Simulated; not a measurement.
# NiS2: magnetic states, part 2 of 3

Aim: for NiS2, compare magnetic states; the runs are single point and relaxing cell and atoms.

DFT r2SCAN, scalar-relativistic, plane waves, PAW. The steps go on from the part before.

### Step 3. Single point: no spin, mesh 8×8×8

Contents of input.yaml:

```yaml
crystal:
  lattice:
    - [5.6893, 0.0, 0.0]
    - [0.0, 5.6893, 0.0]
    - [0.0, 0.0, 5.6893]
  atoms:
    - { symbol: Ni, position: [0.0, 0.0, 0.0] }
    - { symbol: Ni, position: [0.5, 0.0, 0.5] }
    - { symbol: Ni, position: [0.5, 0.5, 0.0] }
    - { symbol: Ni, position: [0.0, 0.5, 0.5] }
    - { symbol: S, position: [0.3955, 0.3955, 0.3955] }
    - { symbol: S, position: [0.1045, 0.6045, 0.8955] }
    - { symbol: S, position: [0.8955, 0.1045, 0.6045] }
    - { symbol: S, position: [0.6045, 0.8955, 0.1045] }
    - { symbol: S, position: [0.6045, 0.6045, 0.6045] }
    - { symbol: S, position: [0.8955, 0.3955, 0.1045] }
    - { symbol: S, position: [0.1045, 0.8955, 0.3955] }
    - { symbol: S, position: [0.3955, 0.1045, 0.8955] }
scf:
  occupations: { method: gaussian, width: 0.02 }
output:
  forces: true
  stress: true
hamiltonian:
  xc: r2scan
kpoints:
  mp_grid: { grid: [8, 8, 8] }
```

The run is started by

```bash
$ dft run input.yaml --threads 4 --pin off --max-ram 8192MiB --backend cpu --events-out ev --progress --plain --runs-dir out
```

Log, cut to the lines that bear on the results:

```text
Warning: RAYON_NUM_THREADS=4 ignored (pool sized by the plan → 4); use --threads N
[...]
Pseudopotentials: kind: paw
Pseudopotential: Ni, paw, valence charge 18, recommended cutoff 500 eV (meta_gga), Ni.paw
Pseudopotential: S, paw, valence charge 6, recommended cutoff 500 eV (meta_gga), S.paw
Functional definition: r2SCAN
[...]
Crystal: 12 atoms, lattice volume = 184.152 Å³
[...]
  atom   3  Ni     0.00000000    -0.00000000     0.00000000
  atom   4  Ni     0.00000000    -0.00000000    -0.00000000
  atom   5  S     -0.10065319    -0.10065319    -0.10065319
  atom   6  S      0.10065319     0.10065319    -0.10065319
  atom   7  S     -0.10065319     0.10065319     0.10065319
  atom   8  S      0.10065319    -0.10065319     0.10065319
[...]
--- Stress (GPa, compression-positive) ---
       -4.616773       0.000000       0.000000
        0.000000      -4.616773       0.000000
        0.000000       0.000000      -4.616773
  P = ⅓ Tr σ = -4.6168 GPa (-46.168 kbar)
```

It took 24 s on 4 threads of Arm Neoverse V1, shared host; peak memory 1.4 GiB.

### Step 4. Single point: moments ++++

Changes to input.yaml since step 3:

```diff
@@ -6,6 +6,6 @@
   atoms:
-    - { symbol: Ni, position: [0.0, 0.0, 0.0] }
-    - { symbol: Ni, position: [0.5, 0.0, 0.5] }
-    - { symbol: Ni, position: [0.5, 0.5, 0.0] }
-    - { symbol: Ni, position: [0.0, 0.5, 0.5] }
+    - { symbol: Ni, position: [0.0, 0.0, 0.0], spin: 1.5 }
+    - { symbol: Ni, position: [0.5, 0.0, 0.5], spin: 1.5 }
+    - { symbol: Ni, position: [0.5, 0.5, 0.0], spin: 1.5 }
+    - { symbol: Ni, position: [0.0, 0.5, 0.5], spin: 1.5 }
     - { symbol: S, position: [0.3955, 0.3955, 0.3955] }
@@ -18,2 +18,4 @@
     - { symbol: S, position: [0.3955, 0.1045, 0.8955] }
+magnetization:
+  spin_polarized: true
 scf:
@@ -23,2 +25,3 @@
   stress: true
+  populations: true
 hamiltonian:
```

The run is started by

```bash
$ dft run input.yaml --threads 4 --pin off --max-ram 8192MiB --backend cpu --events-out ev --progress --plain --runs-dir out
```

Log:

```text
Warning: RAYON_NUM_THREADS=4 ignored (pool sized by the plan → 4); use --threads N
[... 10 set-up lines as earlier in the session ...]
Crystal: 12 atoms, lattice volume = 184.152 Å³
Basis set: ecut = 500 eV, 4697 PW (Γ), exchange–correlation on 180×180×180 points (64 copies of the dense FFT grid, shifted against one another)
Bands: 76, of which v1, the nominal top of the filled ones, is band 60 counted from 1 (59 counted from 0)
Symmetry: 24 space group operations
Space group: Pa-3 (ITA 205), of the structure as read, at distance tolerance 5.7e-5 Å
Magnetic group: BNS 205.33 (UNI 1535), of the structure as read, at distance tolerance 5.7e-5 Å
k-points: 45 of 512
[... 8 set-up lines as earlier in the session ...]
Starting moments: Σ|m| = 6 μB on 4 of 12 sites
[... 2 set-up lines as earlier in the session ...]
SCF iter   1: F=—  HF=-30624.585123 eV  |F-HF|=—  |Δ(HF+E_count)|=         —  Δρ=5.09e-2 (↑3.01e-2 ↓5.09e-2)  dr2=8.56e0  dr2_τ=4.98e-2  dr2_m=5.44e-1  M=6.083 μB ∫|m|=6.114 μB  β_m=1.00  ethr=3.10e-3  ⟨swp⟩=6.2  Hψ=26495  notcnv=0  defer=171
Mixer restart at iter 1: flushing history
preconditioner: auto → Kerker (q_TF=auto, 2.540 Å⁻¹)  [metal: Δε(μ)=0.010 eV  Ē_g=9.363 eV  σ=0.020 eV  W_gap=0.28  n_scr=56 (ndim 8)  ℏωp=25.7 eV  f_vac=0.000  D(μ)=12.31/eV (n_scr^D=122)]
spin=Collinear: Kerker preconditioning applied to the charge; magnetization (m = ρ↑ − ρ↓) channel mixes plain (no charge-response kernel on spin).
SCF iter   2: F=—  HF=-30629.061748 eV  |F-HF|=—  |Δ(HF+E_count)|=    4.48e0  Δρ=2.57e-2 (↑2.52e-2 ↓2.57e-2)  dr2=3.19e0  dr2_τ=1.53e-2  dr2_m=1.24e-1  M=6.777 μB ∫|m|=6.961 μB  β_m=1.00  ethr=3.10e-3  ⟨swp⟩=2.7  Hψ=13543  notcnv=0  defer=815  κ⁻¹=1.0e0(r=1)
SCF iter   3: F=—  HF=-30631.443873 eV  |F-HF|=—  |Δ(HF+E_count)|=    2.38e0  Δρ=1.54e-2 (↑1.48e-2 ↓1.54e-2)  dr2=1.42e0  dr2_τ=5.22e-3  dr2_m=1.94e-2  M=7.234 μB ∫|m|=7.556 μB  β_m=1.00  ethr=2.66e-3  ⟨swp⟩=2.2  Hψ=8949  notcnv=0  defer=808  κ⁻¹=1.7e-1(r=2)
SCF iter   4: F=—  HF=-30632.313495 eV  |F-HF|=—  |Δ(HF+E_count)|=   8.70e-1  Δρ=7.73e-3 (↑7.73e-3 ↓6.32e-3)  dr2=3.22e-1  dr2_τ=1.16e-3  dr2_m=2.78e-2  M=7.480 μB ∫|m|=7.849 μB  β_m=1.00  ethr=1.18e-3  ⟨swp⟩=2.7  Hψ=11066  notcnv=0  defer=720  κ⁻¹=2.8e-2(r=3)
SCF iter   5: F=—  HF=-30632.054796 eV  |F-HF|=—  |Δ(HF+E_count)|=   2.59e-1  Δρ=6.66e-3 (↑4.19e-3 ↓6.66e-3)  dr2=8.04e-2  dr2_τ=1.13e-3  dr2_m=9.76e-3  M=7.579 μB ∫|m|=7.875 μB  β_m=1.00  ethr=2.69e-4  ⟨swp⟩=2.5  Hψ=14041  notcnv=0  defer=720  κ⁻¹=1.8e-3(r=4)
SCF iter   6: F=—  HF=-30632.378614 eV  |F-HF|=—  |Δ(HF+E_count)|=         —  Δρ=6.48e-3 (↑2.12e-3 ↓6.48e-3)  dr2=7.24e-2  dr2_τ=3.72e-4  dr2_m=1.54e-2  M=7.724 μB ∫|m|=7.981 μB  β_m=1.00  ethr=6.70e-5  ⟨swp⟩=2.6  Hψ=13812  notcnv=0  defer=720
Mixer restart at iter 6: flushing history
SCF iter   7: F=—  HF=-30632.409923 eV  |F-HF|=—  |Δ(HF+E_count)|=   3.13e-2  Δρ=3.37e-3 (↑2.07e-3 ↓3.37e-3)  dr2=4.27e-2  dr2_τ=2.22e-4  dr2_m=1.09e-3  M=7.754 μB ∫|m|=8.024 μB  β_m=1.00  ethr=6.03e-5  ⟨swp⟩=2.6  Hψ=10263  notcnv=0  defer=720  κ⁻¹=1.0e0(r=1)
SCF iter   8: F=—  HF=-30632.451655 eV  |F-HF|=—  |Δ(HF+E_count)|=   4.17e-2  Δρ=1.64e-3 (↑1.23e-3 ↓1.64e-3)  dr2=1.59e-2  dr2_τ=4.95e-5  dr2_m=9.49e-5  M=7.781 μB ∫|m|=8.065 μB  β_m=1.00  ethr=3.56e-5  ⟨swp⟩=2.6  Hψ=11309  notcnv=0  defer=720  κ⁻¹=1.2e-1(r=2)
SCF iter   9: F=—  HF=-30632.461249 eV  |F-HF|=—  |Δ(HF+E_count)|=   9.59e-3  Δρ=8.96e-4 (↑8.96e-4 ↓7.37e-4)  dr2=2.33e-3  dr2_τ=1.21e-5  dr2_m=2.22e-4  M=7.864 μB ∫|m|=8.150 μB  β_m=1.00  ethr=1.32e-5  ⟨swp⟩=2.1  Hψ=12534  notcnv=0  defer=720  κ⁻¹=6.8e-3(r=3)
SCF iter  10: F=—  HF=-30632.462424 eV  |F-HF|=—  |Δ(HF+E_count)|=   1.18e-3  Δρ=8.62e-4 (↑4.80e-4 ↓8.62e-4)  dr2=8.76e-4  dr2_τ=1.23e-5  dr2_m=2.32e-4  M=7.867 μB ∫|m|=8.151 μB  β_m=1.00  ethr=1.95e-6  ⟨swp⟩=2.2  Hψ=9664  notcnv=0  defer=720  κ⁻¹=5.5e-3(r=4)
SCF iter  11: F=—  HF=-30632.465557 eV  |F-HF|=—  |Δ(HF+E_count)|=   3.13e-3  Δρ=2.88e-4 (↑1.56e-4 ↓2.88e-4)  dr2=1.84e-4  dr2_τ=1.22e-6  dr2_m=1.39e-5  M=7.847 μB ∫|m|=8.130 μB  β_m=1.00  ethr=7.30e-7  ⟨swp⟩=2.0  Hψ=12946  notcnv=0  defer=720  κ⁻¹=1.4e-3(r=5)
SCF iter  12: F=—  HF=-30632.465579 eV  |F-HF|=—  |Δ(HF+E_count)|=   2.20e-5  Δρ=1.25e-4 (↑1.21e-4 ↓1.25e-4)  dr2=7.94e-5  dr2_τ=4.87e-7  dr2_m=1.31e-7  M=7.841 μB ∫|m|=8.125 μB  β_m=1.00  ethr=1.53e-7  ⟨swp⟩=2.0  Hψ=8783  notcnv=0  defer=720  κ⁻¹=1.8e-4(r=6)
SCF iter  13: F=—  HF=-30632.465644 eV  |F-HF|=—  |Δ(HF+E_count)|=   6.46e-5  Δρ=3.69e-5 (↑3.69e-5 ↓3.36e-5)  dr2=3.05e-6  dr2_τ=5.30e-8  dr2_m=9.87e-7  M=7.841 μB ∫|m|=8.127 μB  β_m=1.00  ethr=6.62e-8  ⟨swp⟩=2.0  Hψ=10162  notcnv=0  defer=720  κ⁻¹=1.5e-5(r=7)
SCF iter  14: F=—  HF=-30632.465648 eV  |F-HF|=—  |Δ(HF+E_count)|=   4.04e-6  Δρ=1.52e-5 (↑1.52e-5 ↓1.52e-5)  dr2=8.87e-7  dr2_τ=8.33e-9  dr2_m=3.29e-8  M=7.842 μB ∫|m|=8.127 μB  β_m=1.00  ethr=2.54e-9  ⟨swp⟩=2.0  Hψ=11909  notcnv=0  defer=720  κ⁻¹=5.5e-6(r=8)
SCF iter  15: F=—  HF=-30632.465652 eV  |F-HF|=—  |Δ(HF+E_count)|=   3.85e-6  Δρ=1.65e-5 (↑1.14e-5 ↓1.65e-5)  dr2=4.44e-7  dr2_τ=5.36e-9  dr2_m=2.23e-7  M=7.841 μB ∫|m|=8.126 μB  β_m=1.00  ethr=7.39e-10  ⟨swp⟩=2.0  Hψ=10479  notcnv=0  defer=720  κ⁻¹=2.2e-6(r=8)
SCF iter  16: F=—  HF=-30632.465653 eV  |F-HF|=—  |Δ(HF+E_count)|=   1.72e-6  Δρ=8.19e-6 (↑3.27e-6 ↓8.19e-6)  dr2=1.31e-7  dr2_τ=1.10e-9  dr2_m=2.17e-8  M=7.841 μB ∫|m|=8.125 μB  β_m=1.00  ethr=3.70e-10  ⟨swp⟩=2.0  Hψ=12258  notcnv=0  defer=720  κ⁻¹=9.8e-7(r=8)
SCF iter  17: F=—  HF=-30632.465653 eV  |F-HF|=—  |Δ(HF+E_count)|=   5.60e-8  Δρ=3.87e-6 (↑2.76e-6 ↓3.87e-6)  dr2=3.82e-8  dr2_τ=1.57e-10  dr2_m=1.04e-9  M=7.841 μB ∫|m|=8.126 μB  β_m=1.00  ethr=1.09e-10  ⟨swp⟩=2.0  Hψ=9940  notcnv=0  defer=720  κ⁻¹=2.9e-6(r=8)
SCF iter  18: F=-30632.465653 eV  HF=-30632.465653 eV  |F-HF|=1.45e-8  |Δ(HF+E_count)|=   1.69e-9  Δρ=1.30e-6 (↑1.30e-6 ↓1.12e-6)  dr2=2.64e-9  dr2_τ=6.88e-11  dr2_m=3.55e-10  M=7.841 μB ∫|m|=8.126 μB  ethr=3.18e-11  ⟨swp⟩=9.2  Hψ=29607  notcnv=0
SCF 1 converged in 18 iterations: F = -30632.465653 eV  dr2 = 2.64e-9
WARN: an SCF from antiferromagnetic starting moments (-1.50, -1.50, 1.50, 1.50, 0.00, 0.00, 0.00, 0.00, 0.00, 0.00, 0.00, 0.00 Bohr magnetons, atom by atom) was not made, by what the run has read of turns of its moments that order reads lower: the deck asks for what bars it, or types moments that do (magnetization.spin_polarized, in the input reference, names some of the keys), or the run goes by scf.lower_state_search: light, the default, which as a rule tries one only behind a close that has lost an order of both signs, or on which an open d or half-filled 4f shell of a PAW file has lost a moment that was set nearer to Hund's than to what is left; or, under a Hubbard U, one that names an f shell that the input leaves bare beside given moments, or a larger moment for a shell of low spin that is given one. standard, with a start from the atoms, tries one behind each close (in a relaxation, ahead of its steps or at their end). To set out from that order, type those moments (crystal.atoms[].spin; where shells were raised to Hund's moment, beside crystal.symmetry.detect: false) under scf.lower_state_search: light. The bands of the close that named these starting moments, or of the one ahead of a search that led to it (under cold or Methfessel-Paxton smearing those of the Gaussian ahead of it) read a cost of -633.29 meV for the turn to them, carried on from a small turn (-633.29 by the pairs of d shells alone)
this state was not tested for a lower state beside it, because the mixer in use, unlike msr1, does not test its closes by its own steps (another_mixer; see scf.mixing.algorithm and scf.lower_state_search)
SCF converged after 18 iterations
Magnetization: 7.8409 μB (63.9205 up, 56.0795 down)
Absolute magnetization: 8.1257 μB (∫|ρ↑−ρ↓|, with the PAW one-centre terms)
Spin contamination: 0.0467 ħ² per cell (⟨S²⟩ above its minimum at these occupations)
Per-site moments (μB) at R_I (Å): [(1.4182078452419038, 0.9908562487253703), (1.4182078452419042, 0.9908562487253703), (1.4182078452419031, 0.9908562487253703), (1.418207845241903, 0.9908562487253703), (0.16979905137967347, 0.8495514810072832), (0.16979905137967352, 0.8495514810072832), (0.1697990513796731, 0.8495514810072832), (0.16979905137967302, 0.8495514810072832), (0.16979905137967358, 0.8495514810072832), (0.16979905137967316, 0.8495514810072832), (0.16979905137967338, 0.8495514810072832), (0.16979905137967294, 0.8495514810072832)]
Free energy (F): -30632.465653 eV
Harris-Foulkes:  -30632.465653 eV  (|F-HF|=1.45e-8)
Internal energy: -30632.464554 eV  (E = F + TS)
E sigma→0 (E₀):  -30632.465103 eV
Entropy (-TS):   -0.001100 eV (-0.092 meV/atom)
Fermi energy:    11.062727 eV
--- Per-component energies (eV) ---
  E_band       = -1701.762698
  E_kinetic    = 1972.012475
  E_local      = -19828.159544  (includes V_loc(G=0)·N_el)
  E_nonlocal   = 2801.381980
  E_hartree    = 8395.371418
  E_xc         = -1045.866629
  E_vxc        = -1216.217950  (∫ρ·V_xc dr)
  E_paw        = -11459.115302  (= ΣΔE_a)
  E_vpaw       = -2288.908692  (= ΣTr[D̂ρ^β])
  E_aug_tail   = 0.000975  (compensation charges beyond the density's cutoff)
  E_vtau       = 67.388069  (kinetic-family band-sum trace: ∫τ·v_τ [+ j·A + Jᵃ·Aᵃ] dr)
  E_ewald      = -11466.011518
  E_core_change = -2.078408  (= ΣΔE_core)
  E_smearing   = -0.001100  (= −TS)
  E_closure    = -0.000000  (closes the sum)
  Σ components = -30632.465653   (vs F -30632.465653, Δ=0.00e0)
--- Forces (eV/Å), atoms counted from 1 ---
  atom   1  Ni     0.00000000    -0.00000000    -0.00000000
  atom   2  Ni     0.00000000    -0.00000000     0.00000000
  atom   3  Ni     0.00000000    -0.00000000    -0.00000000
  atom   4  Ni     0.00000000    -0.00000000    -0.00000000
  atom   5  S     -0.14286120    -0.14286120    -0.14286120
  atom   6  S      0.14286120     0.14286120    -0.14286120
  atom   7  S     -0.14286120     0.14286120     0.14286120
  atom   8  S      0.14286120    -0.14286120     0.14286120
  atom   9  S      0.14286120     0.14286120     0.14286120
  atom  10  S     -0.14286120    -0.14286120     0.14286120
  atom  11  S      0.14286120    -0.14286120    -0.14286120
  atom  12  S     -0.14286120     0.14286120    -0.14286120
  max |Σ_I F_I| component: 1.39e-16 eV/Å
--- Stress (GPa, compression-positive) ---
        1.078987       0.000000       0.000000
        0.000000       1.078987       0.000000
        0.000000       0.000000       1.078987
  P = ⅓ Tr σ = 1.0790 GPa (10.790 kbar)
--- Band table (eV; the first three rows and the last of 90) ---
  k-point 0 ↑: bands = ["-98.4951", "-98.4950", "-98.4950", "-98.4950", "-57.4273", "-57.4273", "-57.4273", "-57.4271", "-57.4271", "-57.4270", "-57.4270", "-57.4270", "-57.3041", "-57.3041", "-57.3041", "-57.3041", "-7.1437", "-5.7703", "-5.7703", "-5.7703", "-2.1751", "-2.1751", "-2.1751", "-1.2450", "3.6792", "3.6792", "3.6792", "4.1929", "4.1929", "4.1929", "4.2789", "4.9963", "4.9963", "5.0937", "5.0937", "5.0937", "5.3148", "5.3148", "5.3322", "5.3322", "5.3322", "6.7415", "6.7415", "6.7415", "6.8452", "6.8452", "6.8452", "7.0418", "7.0418", "7.0418", "7.3054", "7.3054", "7.3765", "7.3765", "7.3765", "7.4613", "8.3813", "8.3813", "8.3813", "10.6942", "10.6942", "10.6942", "11.3730", "11.3730", "11.9699", "13.7271", "13.7271", "13.7271", "15.9586", "16.9829", "16.9829", "16.9829", "17.4158", "17.4158", "17.4158", "18.2081"]
  k-point 1 ↑: bands = ["-98.4950", "-98.4950", "-98.4950", "-98.4950", "-57.4273", "-57.4273", "-57.4272", "-57.4271", "-57.4271", "-57.4270", "-57.4270", "-57.4270", "-57.3041", "-57.3041", "-57.3041", "-57.3041", "-7.1008", "-5.8356", "-5.7633", "-5.7630", "-2.1657", "-2.1642", "-2.1572", "-1.3060", "3.5047", "3.5939", "3.6581", "3.9499", "4.1058", "4.3553", "4.4344", "4.5628", "5.0347", "5.0977", "5.1860", "5.2660", "5.2958", "5.3315", "5.4165", "5.5742", "5.5944", "6.4938", "6.5175", "6.8607", "6.9242", "6.9328", "6.9770", "7.0281", "7.2223", "7.2686", "7.2929", "7.3149", "7.3765", "7.3852", "7.3863", "7.4830", "8.3663", "8.3977", "8.4067", "10.5832", "10.6269", "10.7101", "11.0571", "11.3461", "12.1307", "13.5517", "13.6423", "13.6705", "15.8586", "16.8383", "16.8726", "17.0346", "17.2171", "17.4248", "17.4804", "17.5912"]
  k-point 2 ↑: bands = ["-98.4950", "-98.4950", "-98.4950", "-98.4950", "-57.4272", "-57.4272", "-57.4272", "-57.4271", "-57.4271", "-57.4271", "-57.4271", "-57.4270", "-57.3041", "-57.3041", "-57.3041", "-57.3041", "-6.9754", "-6.0139", "-5.7460", "-5.7453", "-2.1423", "-2.1383", "-2.1012", "-1.4641", "3.2447", "3.3877", "3.5597", "3.6016", "4.0633", "4.2316", "4.5966", "4.6703", "5.0854", "5.0909", "5.1808", "5.2100", "5.3454", "5.3841", "5.7856", "5.8644", "6.0444", "6.1597", "6.4027", "6.9087", "6.9888", "7.1213", "7.2326", "7.2621", "7.2875", "7.3274", "7.3343", "7.3692", "7.4097", "7.4453", "7.5658", "7.5925", "8.3324", "8.5123", "8.5526", "10.2793", "10.3440", "10.4099", "10.7638", "11.2639", "12.4421", "13.2307", "13.4130", "13.5092", "15.9254", "15.9654", "16.3247", "16.7652", "16.7939", "17.1497", "17.6373", "17.9798"]
  k-point 44 ↓: bands = ["-95.9641", "-95.9641", "-95.9641", "-95.9641", "-54.9639", "-54.9639", "-54.9639", "-54.9639", "-54.9637", "-54.9637", "-54.9637", "-54.9637", "-54.9226", "-54.9226", "-54.9226", "-54.9226", "-5.6635", "-5.6635", "-5.6635", "-5.6635", "-2.0020", "-2.0020", "-2.0020", "-2.0020", "4.0060", "4.0060", "4.0060", "4.0060", "4.7011", "4.7011", "4.7011", "4.7011", "6.0400", "6.0400", "6.0400", "6.0400", "8.0691", "8.0691", "8.0691", "8.0691", "8.1761", "8.1761", "8.1761", "8.1761", "8.1900", "8.1900", "8.1900", "8.1900", "8.2891", "8.2891", "8.2891", "8.2891", "8.3132", "8.3132", "8.3132", "8.3132", "11.0351", "11.0351", "11.0351", "11.0351", "11.6152", "11.6152", "11.6152", "11.6152", "13.6679", "13.6679", "13.6679", "13.6679", "16.5389", "16.5389", "16.5389", "16.5389", "16.7911", "16.7911", "16.7911", "16.7911"]
--- Löwdin populations: 12 sites ---
  site symbol       q [e]    m [muB]
     0     Ni     17.1577     1.3205
     1     Ni     17.1577     1.3205
     2     Ni     17.1577     1.3205
     3     Ni     17.1577     1.3205
     4      S      6.2811     0.3228
     5      S      6.2811     0.3228
     6      S      6.2811     0.3228
     7      S      6.2811     0.3228
     8      S      6.2811     0.3228
     9      S      6.2811     0.3228
    10      S      6.2811     0.3228
    11      S      6.2811     0.3228
  spilling = 0.009339 (of n_electrons = 120.000000)
```

Caution: the run may have ended on a state that is not the lowest.

It took 2 min on 4 threads of Arm Neoverse V1, shared host; peak memory 1.9 GiB.

Per atom:

```
atom  moment in the atom's sphere (μB)  Löwdin electrons
 Ni1                              1.42             17.16
 Ni2                              1.42             17.16
 Ni3                              1.42             17.16
 Ni4                              1.42             17.16
  S5                              0.17              6.28
  S6                              0.17              6.28
  S7                              0.17              6.28
  S8                              0.17              6.28
  S9                              0.17              6.28
 S10                              0.17              6.28
 S11                              0.17              6.28
 S12                              0.17              6.28
```

The Löwdin counts miss 1.12 of the 120 electrons, which the atomic orbitals do not span, so they are no charges.

[end of part 2 of 3]
